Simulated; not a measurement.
# LiTaF6: a relaxation, part 3 of 3

The task: find the equilibrium cell of LiTaF6.

DFT PBE, scalar-relativistic, plane waves, PAW. Earlier steps stand in the parts before.

### Step 5. Changing settings: dispersion d4

The input, input.yaml:

```yaml
crystal:
  lattice:
    - [2.8170357411, 1.6264163434, 4.6030941044]
    - [-2.8170357411, 1.6264163434, 4.6030941044]
    - [0.0, -3.2528326869, 4.6030941044]
  atoms:
    - { symbol: Li, position: [0.5, 0.5, 0.5] }
    - { symbol: Ta, position: [0.0, 0.0, 0.0] }
    - { symbol: F, position: [0.7588550668, 0.2410904131, 0.7590904772] }
    - { symbol: F, position: [0.2410904131, 0.7590904772, 0.7588550668] }
    - { symbol: F, position: [0.7590904772, 0.7588550668, 0.2410904131] }
    - { symbol: F, position: [0.2411449332, 0.7589095869, 0.2409095228] }
    - { symbol: F, position: [0.7589095869, 0.2409095228, 0.2411449332] }
    - { symbol: F, position: [0.2409095228, 0.2411449332, 0.7589095869] }
basis:
  ecutwfc: 420
kpoints:
  mp_grid: { grid: [6, 6, 6] }
hamiltonian:
  xc: pbe
  dispersion: d4
scf:
  occupations: { method: gaussian, width: 0.02 }
output:
  forces: true
  eigenvalues: true
  stress: true
```

On the command line:

```sh
> dft run input.yaml --threads 4 --pin off --max-ram 9216MiB --backend cpu --events-out ev --progress --plain --runs-dir out
```

The program printed:

```text
Warning: RAYON_NUM_THREADS=4 ignored (pool sized by the plan → 4); use --threads N
Engine: dft, aarch64-unknown-linux-gnu
Pseudopotentials: kind: paw
Pseudopotential: Li, paw, valence charge 3, recommended cutoff 420 eV (normal), Li.paw
Pseudopotential: Ta, paw, valence charge 13, recommended cutoff 420 eV (normal), Ta.paw
Pseudopotential: F, paw, valence charge 7, recommended cutoff 420 eV (normal), F.paw
Functional definition: PBE
  parameter kappa = 0.804
  parameter beta = 0.06672455060314922
  exchange = pbe_x(kappa = kappa, mu = beta*pi^2/3)
  correlation = pbe_c(beta = beta)
Crystal: 8 atoms, lattice volume = 126.539 Å³
Basis set: ecut = 420 eV, 2445 PW (Γ), exchange–correlation on 80×80×80 points (8 copies of the dense FFT grid, shifted against one another)
Bands: 37, of which v1, the nominal top of the filled ones, is band 29 counted from 1 (28 counted from 0)
Symmetry: 6 space group operations
Space group: R-3 (ITA 148), of the structure as read, at distance tolerance 5.0e-5 Å
k-points: 40 of 216
Non-local potential: Li, projectors of the file, l = 0: 3, l = 1: 2, l = 2: 1
Non-local potential: Ta, projectors of the file, l = 0: 3, l = 1: 2, l = 2: 2, l = 3: 1
Non-local potential: F, projectors of the file, l = 0: 2, l = 1: 2, l = 2: 1
PAW form: soft (Blöchl's): semilocal exchange-correlation on the pseudo side does not see the compensation charge
PAW one-centre angular grid: Li, 110 points (default); XC on 64 Gauss nodes
PAW one-centre angular grid: Ta, 590 points (default); XC on 64 Gauss nodes
PAW one-centre angular grid: F, 110 points (default); XC on 64 Gauss nodes
Initial density: superposition of atomic densities (neutral atoms: chi_scale 0, normalization atom), corrected by the library's trained network
Initial wavefunctions: pseudopotential atomic-orbital guess
Functional: x = pbe(κ = 0.804, μ = 0.2195149727645171), c = pbe(β = 0.06672455060314922)
SCF iter   1: F=—  HF=-14997.084731 eV  |F-HF|=—  |Δ(HF+E_count)|=         —  Δρ=1.44e-3  dr2=2.84e-3  ethr=1.77e-3  ⟨swp⟩=6.3  Hψ=6280  notcnv=0
preconditioner: auto → Resta (q_TF=auto, 2.396 Å⁻¹)  ε∞=3.2  [insulator: Δε(μ)=6.301 eV  Ē_g=15.505 eV  σ=0.020 eV  W_gap=1.00  n_scr=26 (ndim 8)  ℏωp=22.9 eV  f_vac=0.292  D(μ)=0.00/eV (n_scr^D=0)  ε∞_Penn≈3.2]
SCF iter   2: F=—  HF=-14997.085386 eV  |F-HF|=—  |Δ(HF+E_count)|=   6.55e-4  Δρ=8.07e-4  dr2=4.69e-4  ethr=4.90e-6  ⟨swp⟩=2.0  Hψ=3158  notcnv=0  defer=82
SCF iter   3: F=—  HF=-14997.085297 eV  |F-HF|=—  |Δ(HF+E_count)|=   8.93e-5  Δρ=2.88e-4  dr2=1.19e-4  ethr=8.08e-7  ⟨swp⟩=2.0  Hψ=2340  notcnv=0  defer=42
automatic band count: iteration 3 solves 36 bands in place of 37: the levels show a gap, and the empty bands left out lie too high to hold charge; the band table lists the bands solved (type scf.n_extra_bands for more)
SCF iter   4: F=—  HF=-14997.085113 eV  |F-HF|=—  |Δ(HF+E_count)|=   1.84e-4  Δρ=1.38e-4  dr2=3.63e-5  ethr=2.05e-7  ⟨swp⟩=2.0  Hψ=2182  notcnv=0  defer=42
SCF iter   5: F=—  HF=-14997.084913 eV  |F-HF|=—  |Δ(HF+E_count)|=   1.99e-4  Δρ=3.49e-5  dr2=2.04e-6  ethr=6.26e-8  ⟨swp⟩=2.0  Hψ=2720  notcnv=0  defer=42
SCF iter   6: F=-14997.084909 eV  HF=-14997.084909 eV  |F-HF|=6.77e-8  |Δ(HF+E_count)|=   3.94e-6  Δρ=4.35e-6  dr2=3.81e-8  ethr=1.72e-10  ⟨swp⟩=5.8  Hψ=6597  notcnv=0
SCF 1 converged in 6 iterations: F = -14997.084909 eV  dr2 = 3.81e-8
SCF converged after 6 iterations
Free energy (F): -14997.084909 eV
Harris-Foulkes:  -14997.084909 eV  (|F-HF|=6.77e-8)
Internal energy: -14997.084909 eV  (E = F + TS)
E sigma→0 (E₀):  -14997.084909 eV
Fermi energy:    1.928734 eV
--- Per-component energies (eV) ---
  E_band       = -773.615265
  E_kinetic    = 1617.253298
  E_local      = -6042.008221  (includes V_loc(G=0)·N_el)
  E_nonlocal   = 420.573491
  E_hartree    = 2289.466864
  E_xc         = -704.734190
  E_vxc        = -826.929642  (∫ρ·V_xc dr)
  E_paw        = -9620.380349  (= ΣΔE_a)
  E_vpaw       = -521.458977  (= ΣTr[D̂ρ^β])
  E_aug_tail   = 0.012436  (compensation charges beyond the density's cutoff)
  E_ewald      = -2956.797622
  E_disp       = -0.470616  (pairwise vdW)
  E_smearing   = -0.000000  (= −TS)
  E_closure    = -0.000000  (closes the sum)
  Σ components = -14997.084909   (vs F -14997.084909, Δ=0.00e0)
--- Forces (eV/Å), atoms counted from 1 ---
  atom   1  Li     0.00000000     0.00000000     0.00000000
  atom   2  Ta     0.00000000    -0.00000000    -0.00000000
  atom   3  F     -0.00252285     0.00147442    -0.00191292
  atom   4  F      0.00253831     0.00144764    -0.00191292
  atom   5  F     -0.00001546    -0.00292206    -0.00191292
  atom   6  F      0.00252285    -0.00147442     0.00191292
  atom   7  F     -0.00253831    -0.00144764     0.00191292
  atom   8  F      0.00001546     0.00292206     0.00191292
  max |Σ_I F_I| component: 1.30e-18 eV/Å
--- Stress (GPa, compression-positive) ---
       -0.645218       0.000000       0.000000
       -0.000000      -0.645218       0.000000
       -0.000000       0.000000      -0.664871
  P = ⅓ Tr σ = -0.6518 GPa (-6.518 kbar)
--- Band table (eV; the first three rows and the last of 40) ---
  k-point 0: bands = ["-67.5351", "-41.8278", "-34.1706", "-34.1706", "-34.1706", "-21.5741", "-21.2434", "-21.2434", "-20.6308", "-20.6302", "-20.6302", "-4.6750", "-4.3502", "-4.3502", "-3.8628", "-3.8620", "-3.8620", "-3.0785", "-3.0771", "-3.0771", "-1.8066", "-1.8066", "-1.8051", "-1.7503", "-1.7487", "-1.7487", "-1.2015", "-1.2015", "-1.2015", "5.0589", "5.0589", "5.0592", "6.9404", "10.0351", "10.0351", "11.1286"]
  k-point 1: bands = ["-67.5351", "-41.8278", "-34.1708", "-34.1706", "-34.1706", "-21.5503", "-21.2585", "-21.2583", "-20.6577", "-20.6138", "-20.6134", "-4.5965", "-4.4563", "-4.4557", "-3.8347", "-3.8019", "-3.8011", "-3.0901", "-2.9168", "-2.9159", "-1.9152", "-1.8908", "-1.8896", "-1.7749", "-1.7511", "-1.7497", "-1.2572", "-1.2571", "-1.2375", "5.0733", "5.0939", "5.0942", "7.2241", "9.9081", "9.9084", "11.0788"]
  k-point 2: bands = ["-67.5351", "-41.8278", "-34.1711", "-34.1706", "-34.1706", "-21.4980", "-21.2865", "-21.2861", "-20.7173", "-20.5820", "-20.5819", "-4.6266", "-4.6254", "-4.4369", "-3.7193", "-3.6492", "-3.6483", "-3.1376", "-2.6332", "-2.6327", "-2.2809", "-2.0832", "-2.0826", "-1.7283", "-1.7270", "-1.6938", "-1.3978", "-1.3974", "-1.3255", "5.0937", "5.1617", "5.1620", "7.9919", "9.6815", "9.6822", "10.3418"]
  k-point 39: bands = ["-67.5351", "-41.8278", "-34.1712", "-34.1706", "-34.1706", "-21.4690", "-21.2991", "-21.2991", "-20.7503", "-20.5670", "-20.5670", "-4.6974", "-4.6974", "-4.3639", "-3.5792", "-3.5531", "-3.5531", "-3.2093", "-2.5248", "-2.5248", "-2.4911", "-2.1573", "-2.1573", "-1.7045", "-1.7045", "-1.6325", "-1.4994", "-1.4994", "-1.3892", "5.1015", "5.1941", "5.1941", "8.8380", "9.4026", "9.5798", "9.5798"]
```

Run time: 2 s. Hardware: 4 threads of Arm Neoverse V2, shared host; peak memory 0.51 GiB.

| run | ending | energy change | pressure (GPa) | gap (eV) | force (eV/Å) | cycles | time |
| --- | --- | --- | --- | --- | --- | --- | --- |
| step 4 | converged | 0 | 0.0 | 6.26 | 0.00 | - | 4.7 s |
| variant | converged | -58.8 meV/atom (offset of the dispersion model) | -0.7 | 6.26 | 0.00 | 6 | 2 s |

Changing the dispersion term moves the energy by -58.8 meV/atom, and the pressure goes from 0.0 to -0.7 GPa. The dispersion term adds attraction between atoms and pulls the pressure down.

### Step 6. Outcome

What follows sums up all 3 parts. Changes of volume or cell count from the first structure of part 1.

```
                                                               quantity                                                                      value
                                            relaxed cell (conventional)  a = 7.969 Å, b = 7.969 Å, c = 7.969 Å, α = 90.00°, β = 90.00°, γ = 90.00°
                                                   space group (0.01 Å)                                                            Fm-3m (No. 225)
                                                                 volume                                                              15.82 Å³/atom
formation energy (elements from runs with the same settings, not shown)                                                              -3.26 eV/atom
                                                        gap on the mesh                                                                    6.26 eV
                        step 5, run with dispersion d4 (against step 4)                     -58.8 meV/atom; the pressure goes from 0.0 to -0.7 GPa
```

The cell grew by 20.8 % in volume on relaxing. Spin-orbit coupling is left out, which matters for the bands of Ta.

The gaps are Kohn-Sham values of a semilocal functional, not quasiparticle or optical gaps. Such gaps usually fall short of the measured ones.
